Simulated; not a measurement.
**GaCl₂ (doublet): inputs that go wrong**

2 inputs are run for GaCl₂ (doublet) as typed; the log has to tell whether the result can be used and what must change.

Computed with an electronic-structure code, Gaussian basis. Level: the settings change from run to run.

34 further runs of the same task are left out: 12 for a known fault of the program, 10 that didn't finish, 12 set aside as unsound or not needed. Runs told in other sessions of the task aren't counted.

### 1 The system

The geometry is a PBE0/def2-TZVP stationary point (not a proven minimum). No spin-orbit coupling is included. The filled d shell of Ga may be among the frozen orbitals whatever the setting's name suggests.

3 atoms, charge 0, spin multiplicity 2.

Atoms are counted from 1 here; the program's logs count them from 0.

Bond lengths: Cl1–Ga2 2.160 Å, Ga2–Cl3 2.160 Å. Angles: Cl1–Ga2–Cl3 119.1°.

### 2 Input 1

Input file in.yaml:

```yaml
crystal:
  periodic: [false, false, false]
  atoms:
    - {symbol: Cl, position_ang: [0.000000, -0.542913, 1.861701]}
    - {symbol: Ga, position_ang: [0.000000, 0.552125, 0.000000]}
    - {symbol: Cl, position_ang: [0.000000, -0.542913, -1.861701]}
basis:
  gaussian: {orbitals: STO-3G}
magnetization: {spin_polarized: false, initial_magnetization: 1}
correlation: {active_space: {window: {electrons: 3, orbitals: 3}, states: [{multiplicity: 2, weights: [1, 1, 1, 1, 1, 1, 1, 1, 1, 1, 1, 1, 1, 1, 1, 1, 1, 1, 1, 1, 1, 1, 1, 1, 1, 1, 1, 1, 1, 1]}]}}
accuracy: high
scf: {omitted_lower_state_checks: [cluster_reference]}
```

Started as:

```
$ dft run in.yaml --threads 1 --pin off --events-out ev --progress --plain --max-ram 2393MiB
```

The log of the run:

```text
Functional definition: HF
  name "HF"
  cite "Fock, Z. Phys. 61, 126 (1930) doi:10.1007/BF01340294"
  parent pbe
  exchange = exact_x
  correlation = 0
these checks for a lower state are left out or cut short: cluster_reference
571 factors; integrals over basis functions are off by at most 5.4e-9 eV
mean field evaluation 1: about -76466.4847 eV, gradient 2.4e1 eV
mean field evaluation 2: about -76466.5333 eV, gradient 2.4e1 eV
mean field evaluation 4: about -76469.4152 eV, gradient 7.0e0 eV
mean field evaluation 8: about -76467.3582 eV, gradient 1.2e1 eV
mean field evaluation 16: about -76470.2897 eV, gradient 1.3e-5 eV
mean field evaluation 32: about -76470.2794 eV, gradient 2.8e-1 eV
mean field evaluation 64: about -76470.2897 eV, gradient 1.2e-2 eV
mean field -76470.28969661 eV, -2810.2313129264 hartree, gradient 4.3e-8 eV, S^2 0.750000; 10 other end points of the search recorded, 0 dependent functions left out
reference -76470.28969661 eV, -2810.2313129264 hartree; 33, 32 occupied and 3, 4 virtual orbitals, 571 factors
Error: 30 states are sought, and the space of determinants holds 8 states of this symmetry and spin
```

Wall time 1.7 s (1 thread of Arm Neoverse V2, shared host).

What is wrong: The run stopped with an error. The list of states asked for (weights, spin or count) can't be met. To mend it, mend what the message names.

### 3 Input 2

Input file in.yaml:

```yaml
crystal:
  periodic: [false, false, false]
  atoms:
    - {symbol: Cl, position_ang: [0.000000, -0.542913, 1.861701]}
    - {symbol: Ga, position_ang: [0.000000, 0.552125, 0.000000]}
    - {symbol: Cl, position_ang: [0.000000, -0.542913, -1.861701]}
basis:
  gaussian: {orbitals: cc-pVDZ}
magnetization: {spin_polarized: false, initial_magnetization: 1}
correlation: {active_space: {ras: {orbitals: [8, 1, 30], electrons: 14, max_holes: 2, max_particles: 2}, fixed_orbitals: true}}
output: {forces: true}
```

Same command.

The log of the run:

```text
Functional definition: HF
  name "HF"
  cite "Fock, Z. Phys. 61, 126 (1930) doi:10.1007/BF01340294"
  parent pbe
  exchange = exact_x
  correlation = 0
712 factors; integrals over basis functions are off by at most 4.1e-4 eV
mean field evaluation 1: about -77342.1659 eV, gradient 1.6e1 eV
mean field evaluation 2: about -77342.1737 eV, gradient 1.6e1 eV
mean field evaluation 4: about -77343.4613 eV, gradient 1.5e0 eV
mean field evaluation 8: about -77343.5076 eV, gradient 8.2e-5 eV
mean field -77343.50759485 eV, -2842.3214787985 hartree, gradient 1.0e-6 eV, S^2 0.750000; 0 other end points of the search recorded, 0 dependent functions left out
reference -77343.50759485 eV, -2842.3214787985 hartree; 33, 32 occupied and 30, 31 virtual orbitals, 712 factors
Error: 14 electrons in 39 orbitals form no window around the highest filled level of the reference
```

Run time: 1 s. Hardware: 1 thread of Arm Neoverse V2, shared host.

Diagnosis: The run stopped with an error. The electron count of the restricted space is wrong. Cure: count the correlated electrons again.

### 4 Summary

```csv
input,level,ended,cause,time
1,"CASSCF(3,3)/STO-3G",stopped by an error,"the list of states asked for (weights, spin or count) can't be met",1.7 s
2,CISD/cc-pVDZ,stopped by an error,the electron count of the restricted space is wrong,1 s
```

2 stopped by an error.
